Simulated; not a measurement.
# Zn2SiN2: one candidate of a structure search, part 2 of 3

Aim: relax a trial structure of Zn2SiN2 and see where it ends.

DFT PBE, scalar-relativistic, plane waves, PAW.

## Step 5: Full relaxation

The end of the coarse run is made exact in the group found at a tolerance of 0.06 Å and reduced to its primitive cell.

Contents of input.yaml:

```yaml
crystal:
  lattice:
    - [3.4439913438, 0.0, 0.0]
    - [-1.7219956719, 2.9825839941, 0.0]
    - [0.0, 0.0, 5.9318091217]
  atoms:
    - { symbol: Zn, position: [0.6666666667, 0.3333333333, 0.6565058873] }
    - { symbol: Zn, position: [0.3333333333, 0.6666666667, 0.3434941127] }
    - { symbol: Si, position: [0.0, 0.0, 0.0] }
    - { symbol: "N", position: [0.6666666667, 0.3333333333, 0.2586669668] }
    - { symbol: "N", position: [0.3333333333, 0.6666666667, 0.7413330332] }
basis:
  ecutwfc: 420
kpoints:
  mp_grid: { grid: [12, 12, 6] }
hamiltonian:
  xc: pbe
scf:
  occupations: { method: gaussian, width: 0.02 }
output:
  forces: true
  stress: true
  eigenvalues: true
relax:
  adjacent_minimum: "off"
  f_tol: 0.01
  max_steps: 80
  cell: { stress_tol: 0.05 }
```

Launch:

```
$ dft run input.yaml --threads 1 --pin off --max-ram 2560MiB --backend cpu --events-out ev --progress --plain --runs-dir out
```

Output:

```text
Warning: RAYON_NUM_THREADS=1 ignored (pool sized by the plan → 1); use --threads N
Engine: dft, aarch64-unknown-linux-gnu
Pseudopotentials: kind: paw
Pseudopotential: Zn, paw, valence charge 12, recommended cutoff 420 eV (normal), Zn.paw
Pseudopotential: Si, paw, valence charge 4, recommended cutoff 420 eV (normal), Si.paw
Pseudopotential: N, paw, valence charge 5, recommended cutoff 420 eV (normal), N.paw
Functional definition: PBE
  parameter kappa = 0.804
  parameter beta = 0.06672455060314922
  exchange = pbe_x(kappa = kappa, mu = beta*pi^2/3)
  correlation = pbe_c(beta = beta)
Crystal: 5 atoms, lattice volume = 60.932 Å³
Basis set: ecut = 420 eV, 1159 PW (Γ), exchange–correlation on 48×48×80 points (8 copies of the dense FFT grid, shifted against one another)
Bands: 24, of which v1, the nominal top of the filled ones, is band 19 counted from 1 (18 counted from 0)
Symmetry: 12 space group operations
Space group: P-3m1 (ITA 164), of the structure as read, at distance tolerance 3.9e-5 Å
k-points: 100 of 864
Non-local potential: Zn, projectors of the file, l = 0: 2, l = 1: 2, l = 2: 3, l = 3: 1
Non-local potential: Si, projectors of the file, l = 0: 2, l = 1: 2, l = 2: 2
Non-local potential: N, projectors of the file, l = 0: 2, l = 1: 2, l = 2: 1
PAW form: soft (Blöchl's): semilocal exchange-correlation on the pseudo side does not see the compensation charge
PAW one-centre angular grid: Zn, 590 points (default); XC on 64 Gauss nodes
PAW one-centre angular grid: Si, 110 points (default); XC on 64 Gauss nodes
PAW one-centre angular grid: N, 110 points (default); XC on 64 Gauss nodes
Initial density: superposition of atomic densities (neutral atoms: chi_scale 0, normalization atom), corrected by the library's trained network
Initial wavefunctions: pseudopotential atomic-orbital guess
Functional: x = pbe(κ = 0.804, μ = 0.2195149727645171), c = pbe(β = 0.06672455060314922)
SCF iter   1: F=—  HF=-8038.860066 eV  |F-HF|=—  |Δ(HF+E_count)|=         —  Δρ=4.31e-3  dr2=1.55e-2  ethr=1.77e-3  ⟨swp⟩=6.0  Hψ=10882  notcnv=0
preconditioner: auto → Resta (q_TF=auto, 2.522 Å⁻¹)  ε∞=9.5  [insulator: Δε(μ)=0.045 eV  Ē_g=10.078 eV  σ=0.020 eV  W_gap=0.85  n_scr=22 (ndim 8)  ℏωp=29.3 eV  f_vac=0.000  D(μ)=0.08/eV (n_scr^D=0)  ε∞_Penn≈9.5]
SCF iter   2: F=—  HF=-8038.859517 eV  |F-HF|=—  |Δ(HF+E_count)|=   5.49e-4  Δρ=2.17e-3  dr2=4.79e-3  ethr=4.07e-5  ⟨swp⟩=2.4  Hψ=4444  notcnv=0  defer=97
SCF iter   3: F=—  HF=-8038.858974 eV  |F-HF|=—  |Δ(HF+E_count)|=   5.43e-4  Δρ=8.85e-4  dr2=3.65e-4  ethr=1.26e-5  ⟨swp⟩=3.0  Hψ=4596  notcnv=0  defer=97
SCF iter   4: F=—  HF=-8038.858829 eV  |F-HF|=—  |Δ(HF+E_count)|=   1.45e-4  Δρ=3.17e-4  dr2=5.04e-5  ethr=9.60e-7  ⟨swp⟩=2.0  Hψ=4088  notcnv=0  defer=97
SCF iter   5: F=—  HF=-8038.858801 eV  |F-HF|=—  |Δ(HF+E_count)|=   2.83e-5  Δρ=1.04e-4  dr2=5.37e-6  ethr=1.33e-7  ⟨swp⟩=2.1  Hψ=3782  notcnv=0  defer=97
SCF iter   6: F=—  HF=-8038.858803 eV  |F-HF|=—  |Δ(HF+E_count)|=   2.22e-6  Δρ=1.64e-5  dr2=1.59e-7  ethr=1.41e-8  ⟨swp⟩=2.0  Hψ=3980  notcnv=0  defer=97
SCF iter   7: F=-8038.858803 eV  HF=-8038.858803 eV  |F-HF|=1.97e-9  |Δ(HF+E_count)|=   1.33e-7  Δρ=4.48e-6  dr2=1.15e-8  ethr=2.63e-10  ⟨swp⟩=7.2  Hψ=9858  notcnv=0
SCF 1 converged in 7 iterations: F = -8038.858803 eV  dr2 = 1.15e-8
relax step   1: F+E_penalty+E_count = -8038.85880296 eV  Δ(F+E_penalty+E_count) = +0.000e0 eV  max|allowed force component| = 2.580e-2 eV/Å  Δτ_max = 0.0000 Å  P = -0.081 GPa  Ω = 60.932 Å³  (7 SCF iters, dr2 threshold 1.00e-7 eV, accepted)
Crystal: 5 atoms, lattice volume = 60.873 Å³
Initial density: handed on by an earlier stage of this run
Initial wavefunctions: those handed on with the density
iter 1 solved again at ethr=1.45e-7 eV; its pass at ethr=3.10e-3 eV (dr2=5.51e-5 eV) is discarded
SCF iter   1: F=—  HF=-8038.859101 eV  |F-HF|=—  |Δ(HF+E_count)|=         —  Δρ=2.52e-4  dr2=5.75e-5  ethr=1.45e-7  ⟨swp⟩=2.4  Hψ=12019  notcnv=0
preconditioner: auto → Resta (q_TF=auto, 2.522 Å⁻¹)  ε∞=9.5  [insulator: Δε(μ)=0.037 eV  Ē_g=10.081 eV  σ=0.020 eV  W_gap=0.75  n_scr=22 (ndim 8)  ℏωp=29.3 eV  f_vac=0.000  D(μ)=0.12/eV (n_scr^D=0)  ε∞_Penn≈9.5]
SCF iter   2: F=—  HF=-8038.859062 eV  |F-HF|=—  |Δ(HF+E_count)|=   3.85e-5  Δρ=1.24e-4  dr2=1.54e-5  ethr=1.45e-7  ⟨swp⟩=1.0  Hψ=2401  notcnv=0
SCF iter   3: F=—  HF=-8038.859058 eV  |F-HF|=—  |Δ(HF+E_count)|=   4.28e-6  Δρ=3.01e-5  dr2=6.78e-7  ethr=4.05e-8  ⟨swp⟩=2.2  Hψ=3975  notcnv=0
SCF iter   4: F=—  HF=-8038.859058 eV  |F-HF|=—  |Δ(HF+E_count)|=   1.85e-7  Δρ=1.39e-5  dr2=1.10e-7  ethr=1.78e-9  ⟨swp⟩=2.0  Hψ=4072  notcnv=0
iter 5 did not close the SCF: its close was put off for the readings that it lacked (scf_convergence_deferred on its scf_iter line)
SCF iter   5: F=-8038.859058 eV  HF=-8038.859058 eV  |F-HF|=6.20e-9  |Δ(HF+E_count)|=   3.72e-8  Δρ=4.33e-6  dr2=1.15e-8  ethr=2.89e-10  ⟨swp⟩=2.2  Hψ=4176  notcnv=0
SCF iter   6: F=-8038.859058 eV  HF=-8038.859058 eV  |F-HF|=7.00e-11  |Δ(HF+E_count)|=   1.88e-9  Δρ=8.60e-7  dr2=6.29e-10  ethr=3.02e-11  ⟨swp⟩=2.1  Hψ=8639  notcnv=0
SCF 2 converged in 6 iterations: F = -8038.859058 eV  dr2 = 6.29e-10
relax step   2: F+E_penalty+E_count = -8038.85905788 eV  Δ(F+E_penalty+E_count) = -2.549e-4 eV  max|allowed force component| = 1.088e-2 eV/Å  Δτ_max = 0.0021 Å  P = +0.014 GPa  Ω = 60.873 Å³  energy of the carried Pulay correction = +1.506e-4 eV  (6 SCF iters, dr2 threshold 4.16e-8 eV, accepted)
Crystal: 5 atoms, lattice volume = 60.883 Å³
iter 1 solved again at ethr=1.55e-8 eV; its pass at ethr=3.10e-3 eV (dr2=5.89e-6 eV) is discarded
SCF iter   1: F=—  HF=-8038.859096 eV  |F-HF|=—  |Δ(HF+E_count)|=         —  Δρ=1.04e-4  dr2=6.69e-6  ethr=1.55e-8  ⟨swp⟩=2.4  Hψ=12185  notcnv=0
preconditioner: auto → Resta (q_TF=auto, 2.522 Å⁻¹)  ε∞=9.5  [insulator: Δε(μ)=0.034 eV  Ē_g=10.082 eV  σ=0.020 eV  W_gap=0.71  n_scr=22 (ndim 8)  ℏωp=29.3 eV  f_vac=0.000  D(μ)=0.14/eV (n_scr^D=0)  ε∞_Penn≈9.5]
SCF iter   2: F=—  HF=-8038.859065 eV  |F-HF|=—  |Δ(HF+E_count)|=   3.17e-5  Δρ=5.11e-5  dr2=1.63e-6  ethr=1.55e-8  ⟨swp⟩=2.3  Hψ=4017  notcnv=0
SCF iter   3: F=—  HF=-8038.859064 eV  |F-HF|=—  |Δ(HF+E_count)|=   3.34e-7  Δρ=7.23e-6  dr2=2.72e-8  ethr=4.30e-9  ⟨swp⟩=2.0  Hψ=3947  notcnv=0
iter 4 did not close the SCF: its close was put off for the readings that it lacked (scf_convergence_deferred on its scf_iter line)
SCF iter   4: F=-8038.859064 eV  HF=-8038.859064 eV  |F-HF|=2.06e-8  |Δ(HF+E_count)|=   1.01e-8  Δρ=5.63e-6  dr2=1.05e-8  ethr=7.14e-11  ⟨swp⟩=2.0  Hψ=4098  notcnv=0
iter 5 did not close the SCF: its close was put off for the readings that it lacked (scf_convergence_deferred on its scf_iter line)
SCF iter   5: F=-8038.859064 eV  HF=-8038.859064 eV  |F-HF|=1.66e-10  |Δ(HF+E_count)|=   6.30e-9  Δρ=1.03e-6  dr2=8.50e-10  ethr=2.77e-11  ⟨swp⟩=2.0  Hψ=4020  notcnv=0
SCF iter   6: F=-8038.859064 eV  HF=-8038.859064 eV  |F-HF|=4.09e-11  |Δ(HF+E_count)|=  3.63e-10  Δρ=4.16e-7  dr2=9.48e-11  ethr=2.24e-12  ⟨swp⟩=2.0  Hψ=7918  notcnv=0
SCF 3 converged in 6 iterations: F = -8038.859064 eV  dr2 = 9.48e-11
relax step   3: F+E_penalty+E_count = -8038.85906424 eV  Δ(F+E_penalty+E_count) = -6.357e-6 eV  max|allowed force component| = 4.970e-3 eV/Å  Δτ_max = 0.0010 Å  P = +0.003 GPa  Ω = 60.883 Å³  energy of the carried Pulay correction = +1.255e-4 eV  (6 SCF iters, dr2 threshold 1.86e-8 eV, accepted)
[... 11 lines left out ...]
relax step   4: F+E_penalty+E_count = -8038.85909046 eV  Δ(F+E_penalty+E_count) = -2.622e-5 eV  max|allowed force component| = 2.572e-3 eV/Å  Δτ_max = 0.0010 Å  P = +0.051 GPa  Ω = 60.878 Å³  energy of the carried Pulay correction = +1.383e-4 eV  (6 SCF iters, dr2 threshold 8.84e-9 eV, accepted)
[... 11 lines left out ...]
relax step   5: F+E_penalty+E_count = -8038.85899832 eV  Δ(F+E_penalty+E_count) = +9.214e-5 eV  max|allowed force component| = 1.233e-3 eV/Å  Δτ_max = 0.0004 Å  P = -0.035 GPa  Ω = 60.915 Å³  energy of the carried Pulay correction = +4.383e-5 eV  (6 SCF iters, dr2 threshold 9.47e-9 eV, accepted)
[... 17 lines left out ...]
relax step   6: F+E_penalty+E_count = -8038.85892441 eV  Δ(F+E_penalty+E_count) = +7.392e-5 eV  max|allowed force component| = 1.200e-3 eV/Å  Δτ_max = 0.0000 Å  P = -0.036 GPa  Ω = 60.915 Å³  stress off target by 6.14e-2 GPa  SCF on the basis re-selected at this cell (its energy is not comparable with the rows above)  (8 SCF iters)
[... 13 lines left out ...]
relax step   7: F+E_penalty+E_count = -8038.85898156 eV  Δ(F+E_penalty+E_count) = -5.716e-5 eV  max|allowed force component| = 2.102e-4 eV/Å  Δτ_max = 0.0003 Å  P = -0.000 GPa  Ω = 60.892 Å³  energy of the carried Pulay correction = +5.061e-5 eV  (6 SCF iters, dr2 threshold 9.43e-9 eV, accepted)
iter 1 solved again at ethr=9.60e-8 eV; its pass at ethr=3.10e-3 eV (dr2=3.65e-5 eV) is discarded
SCF iter   1: F=—  HF=-8038.858978 eV  |F-HF|=—  |Δ(HF+E_count)|=         —  Δρ=3.03e-6  dr2=1.44e-9  ethr=9.60e-8  ⟨swp⟩=3.0  Hψ=17663  notcnv=0
eigensolver tolerance schedule: the retry pair's looser diagonalisation over-reported the residual by 25407.72 of it (diagonalisation noise at 3.69 of the residual, at the tolerance the schedule requests for it); recorded, not acted on — ethr = c·dr2/N_el stays at c = 1.0e-1
preconditioner: auto → Resta (q_TF=auto, 2.522 Å⁻¹)  ε∞=9.5  [insulator: Δε(μ)=0.031 eV  Ē_g=10.082 eV  σ=0.020 eV  W_gap=0.66  n_scr=22 (ndim 8)  ℏωp=29.3 eV  f_vac=0.000  D(μ)=0.15/eV (n_scr^D=0)  ε∞_Penn≈9.5]
SCF iter   2: F=—  HF=-8038.858947 eV  |F-HF|=—  |Δ(HF+E_count)|=   3.10e-5  Δρ=1.82e-6  dr2=6.39e-10  ethr=3.78e-12  ⟨swp⟩=3.1  Hψ=5871  notcnv=0
SCF iter   3: F=—  HF=-8038.858947 eV  |F-HF|=—  |Δ(HF+E_count)|=  2.92e-10  Δρ=1.02e-6  dr2=1.85e-10  ethr=1.68e-12  ⟨swp⟩=2.1  Hψ=3498  notcnv=0
iter 4 did not close the SCF: its close was put off for the readings that it lacked (scf_convergence_deferred on its scf_iter line)
SCF iter   4: F=-8038.858947 eV  HF=-8038.858947 eV  |F-HF|=5.09e-11  |Δ(HF+E_count)|=  2.99e-10  Δρ=3.36e-7  dr2=4.22e-11  ethr=1.00e-12  ⟨swp⟩=3.0  Hψ=4445  notcnv=0
iter 5 did not close the SCF: its close was put off for the readings that it lacked (scf_convergence_deferred on its scf_iter line)
SCF iter   5: F=-8038.858947 eV  HF=-8038.858947 eV  |F-HF|=9.09e-13  |Δ(HF+E_count)|=  8.19e-12  Δρ=7.66e-8  dr2=4.60e-12  ethr=1.00e-12  ⟨swp⟩=1.1  Hψ=2450  notcnv=0
SCF iter   6: F=-8038.858947 eV  HF=-8038.858947 eV  |F-HF|=3.64e-12  |Δ(HF+E_count)|=  9.09e-13  Δρ=2.23e-8  dr2=4.82e-13  ethr=1.00e-12  ⟨swp⟩=2.8  Hψ=7500  notcnv=0
SCF 8 converged in 6 iterations: F = -8038.858947 eV  dr2 = 4.82e-13
relax step   8: F+E_penalty+E_count = -8038.85894731 eV  Δ(F+E_penalty+E_count) = +3.425e-5 eV  max|allowed force component| = 2.336e-4 eV/Å  Δτ_max = 0.0000 Å  P = -0.001 GPa  Ω = 60.892 Å³  stress off target by 5.00e-3 GPa  SCF on the basis re-selected at this cell (its energy is not comparable with the rows above)  (6 SCF iters)
basis re-selected at this cell: Δ(F+E_penalty+E_count) = +3.425e-5 eV, ΔP = -0.001 GPa vs the last step (what re-selecting the basis moved, of the pressure what is left beyond the Pulay correction that the steps carried, after the strain that the cell walked since its last selection, with what the two solves' SCF thresholds leave and, on support functions, any second-order correction that the steps lacked; it is no measure of the basis error at this ecutwfc). This SCF's stress stands 5.00e-3 GPa from its target on what of the cell is left free (relax.cell.stress_tol is 5.00e-2 GPa) and its largest allowed force component is 2.34e-4 eV/Å (relax.f_tol is 1.00e-2 eV/Å): within both
SCF converged after 6 iterations
Free energy (F): -8038.858947 eV
Harris-Foulkes:  -8038.858947 eV  (|F-HF|=3.64e-12)
Internal energy: -8038.858916 eV  (E = F + TS)
E sigma→0 (E₀):  -8038.858932 eV
Entropy (-TS):   -0.000031 eV (-0.006 meV/atom)
Fermi energy:    10.093469 eV
--- Per-component energies (eV) ---
  E_band       = 123.613599
  E_kinetic    = 552.728241
  E_local      = -4081.064322  (includes V_loc(G=0)·N_el)
  E_nonlocal   = 1348.263234
  E_hartree    = 1718.201967
  E_xc         = -448.191962
  E_vxc        = -301.282820  (∫ρ·V_xc dr)
  E_paw        = -4420.275746  (= ΣΔE_a)
  E_vpaw       = -831.434118  (= ΣTr[D̂ρ^β])
  E_aug_tail   = -0.000539  (compensation charges beyond the density's cutoff)
  E_ewald      = -2708.519788
  E_smearing   = -0.000031  (= −TS)
  E_closure    = 0.000000  (closes the sum)
  Σ components = -8038.858947   (vs F -8038.858947, Δ=0.00e0)
--- Forces (eV/Å), atoms counted from 1 ---
  atom   1  Zn     0.00000000     0.00000000     0.00006908
  atom   2  Zn    -0.00000000    -0.00000000    -0.00006908
  atom   3  Si    -0.00000000    -0.00000000     0.00000000
  atom   4  N      0.00000000     0.00000000     0.00023357
  atom   5  N     -0.00000000    -0.00000000    -0.00023357
  max |Σ_I F_I| component: 7.40e-17 eV/Å
--- Stress (GPa, compression-positive) ---
        0.001095      -0.000000       0.000000
       -0.000000       0.001095       0.000000
        0.000000       0.000000      -0.004996
  P = ⅓ Tr σ = -0.0009 GPa (-0.009 kbar)
--- Band table (eV; the first three rows and the last of 100) ---
  k-point 0: bands = ["-6.0657", "-4.8556", "1.0989", "2.3077", "2.3077", "2.4746", "2.4746", "2.7240", "2.8893", "2.8893", "3.2925", "3.3301", "3.3301", "6.7425", "8.2092", "8.3906", "8.3906", "8.8063", "8.8063", "10.3893", "13.5499", "13.5499", "13.8304", "16.5261"]
  k-point 1: bands = ["-5.9998", "-4.9571", "1.0935", "2.3039", "2.3039", "2.4718", "2.4718", "2.8946", "2.8946", "2.9089", "3.3309", "3.3316", "3.3316", "6.2832", "8.4132", "8.4132", "8.5713", "8.7968", "8.7968", "10.3474", "13.4713", "13.4713", "13.8560", "15.8695"]
  k-point 2: bands = ["-5.8119", "-5.2139", "1.0869", "2.2965", "2.2965", "2.4661", "2.4661", "2.9053", "2.9053", "3.1342", "3.3347", "3.3347", "3.7042", "5.4242", "8.4640", "8.4640", "8.7736", "8.7736", "9.1217", "10.2191", "13.3233", "13.3233", "13.9747", "14.9823"]
  k-point 99: bands = ["-4.3435", "-4.3435", "1.4811", "2.2659", "2.2659", "2.5243", "2.9002", "2.9395", "2.9395", "3.1330", "3.5957", "3.5957", "3.9881", "3.9881", "4.1908", "4.2166", "7.6330", "7.6330", "9.3184", "11.0270", "11.0270", "13.6367", "15.3182", "15.6747"]
--- Relaxed structure (6 steps of the walk, 6 accepted, 2 SCFs on fresh bases) ---
  F+E_penalty+E_count = -8038.85894731 eV   max|allowed force component| = 2.336e-4 eV/Å   (the final SCF, on the basis selected at the relaxed cell)
  cell:  # Å, volume = 60.8923 Å³
    - [3.4430415369474776, -1.3467263798151006e-33, -1.6266834178378623e-19]
    - [-1.7215207684737388, 2.9817614372815338, 8.133417089189302e-20]
    - [-2.8017420988852567e-19, -1.935481807559261e-34, 5.93125954678958]
  atoms:
    - { symbol: Zn, position: [0.6666666666666666, 0.3333333333333333, 0.6571811846184008] }
    - { symbol: Zn, position: [0.3333333333333333, 0.6666666666666666, 0.34281881538159914] }
    - { symbol: Si, position: [-4.4928344437023917e-35, -8.071566250031225e-36, -1.448908652612274e-70] }
    - { symbol: N, position: [0.6666666666666666, 0.3333333333333333, 0.25815984805191355] }
    - { symbol: N, position: [0.3333333333333333, 0.6666666666666666, 0.7418401519480863] }
```

Wall time 55 s (1 thread of Arm Neoverse V2, shared host); peak memory 0.42 GiB.

The steps of the relaxation:

```
step  energy from step 1 (eV/cell)  largest force component (eV/Å)  pressure (GPa)  volume (Å³)
   1                        0.0000                          0.0258           -0.08        60.93
   2                       -0.0003                          0.0109            0.01        60.87
   3                       -0.0003                          0.0050            0.00        60.88
   4                       -0.0003                          0.0026            0.05        60.88
   5                       -0.0002                          0.0012           -0.04        60.91
   6                       -0.0001                          0.0012           -0.04        60.91
   7                       -0.0002                          0.0002            0.00        60.89
   8                       -0.0001                          0.0002            0.00        60.89
```

Step 1 is the start. Steps 6, 8 each repeat the geometry before them on a plane-wave basis chosen anew, so the energy can jump there without any move.

|  | before | after | change |
| --- | --- | --- | --- |
| a (Å) | 3.444 | 3.443 | 0.0 % |
| b (Å) | 3.444 | 3.443 | 0.0 % |
| c (Å) | 5.932 | 5.931 | 0.0 % |
| volume (Å³/atom) | 12.19 | 12.18 | -0.1 % |
| shortest distance (Å) | 2.051 | 2.050 | 0.0 % |
| space group (0.01 Å) | P-3m1 | P-3m1 | same |

The run keeps the 12 symmetry operations of the start, so it could not have lowered the symmetry.

## Step 6: Variant: occupations.width 0.025, dr2_threshold 1.0e-06

Contents of input.yaml:

```yaml
crystal:
  lattice:
    - [3.4430415369, 0.0, 0.0]
    - [-1.7215207685, 2.9817614373, 0.0]
    - [0.0, 0.0, 5.9312595468]
  atoms:
    - { symbol: Zn, position: [0.6666666667, 0.3333333333, 0.6571811846] }
    - { symbol: Zn, position: [0.3333333333, 0.6666666667, 0.3428188154] }
    - { symbol: Si, position: [0.0, 0.0, 0.0] }
    - { symbol: "N", position: [0.6666666667, 0.3333333333, 0.2581598481] }
    - { symbol: "N", position: [0.3333333333, 0.6666666667, 0.7418401519] }
basis:
  ecutwfc: 420
kpoints:
  mp_grid: { grid: [12, 12, 6] }
hamiltonian:
  xc: pbe
scf:
  occupations: { method: gaussian, width: 0.025 }
  convergence: { dr2_threshold: 1.0e-06 }
output:
  forces: true
  eigenvalues: true
  stress: true
```

Launch:

```
$ dft run input.yaml --threads 1 --pin off --max-ram 2560MiB --backend cpu --events-out ev --progress --plain --runs-dir out
```

Output (excerpt; [...] marks lines left out):

```text
Warning: scf.convergence.dr2_threshold = 1e-6 eV is looser than this run's default, which is 1e-7 eV or tighter. The error in the forces grows as the threshold's square root, so leave the key out unless less accurate forces are enough
Warning: output.stress: scf.convergence.dr2_threshold = 1e-6 eV is looser than the 5e-10 eV advised for a printed stress (1e-10 eV for each atom of the cell: 5). What an SCF threshold leaves in a stress goes as its square root, and in the free energy as the threshold itself, and one [...]
Warning: RAYON_NUM_THREADS=1 ignored (pool sized by the plan → 1); use --threads N
[...]
Pseudopotentials: kind: paw
[...]
SCF converged after 6 iterations
Free energy (F): -8038.858956 eV
[...]
E sigma→0 (E₀):  -8038.858932 eV
Entropy (-TS):   -0.000048 eV (-0.010 meV/atom)
Fermi energy:    10.096583 eV
[...]
--- Forces (eV/Å), atoms counted from 1 ---
  atom   1  Zn    -0.00000000     0.00000000     0.00019445
  atom   2  Zn     0.00000000    -0.00000000    -0.00019445
  atom   3  Si     0.00000000     0.00000000     0.00000000
  atom   4  N      0.00000000     0.00000000    -0.00014731
  atom   5  N      0.00000000    -0.00000000     0.00014731
[...]
--- Stress (GPa, compression-positive) ---
        0.000833      -0.000000      -0.000000
       -0.000000       0.000833       0.000000
       -0.000000       0.000000      -0.004358
  P = ⅓ Tr σ = -0.0009 GPa (-0.009 kbar)
--- Band table (eV; the first three rows and the last of 100) ---
[... band rows left out ...]
[...]
```

Run time: 6.5 s. Hardware: 1 thread of Arm Neoverse V2, shared host; peak memory 0.39 GiB.

```csv
run,ending,energy change,pressure (GPa),gap (eV),force (eV/Å),cycles,time
step 5,converged,0,0.0,0.03,0.00,-,55 s
variant,converged,0.0 meV/atom (σ→0),0.0,0.03,0.00,6,6.5 s
```

Changing the smearing and convergence setting hardly moves the energy: 0.0 meV/atom.

(Continued in part 3 of 3.)
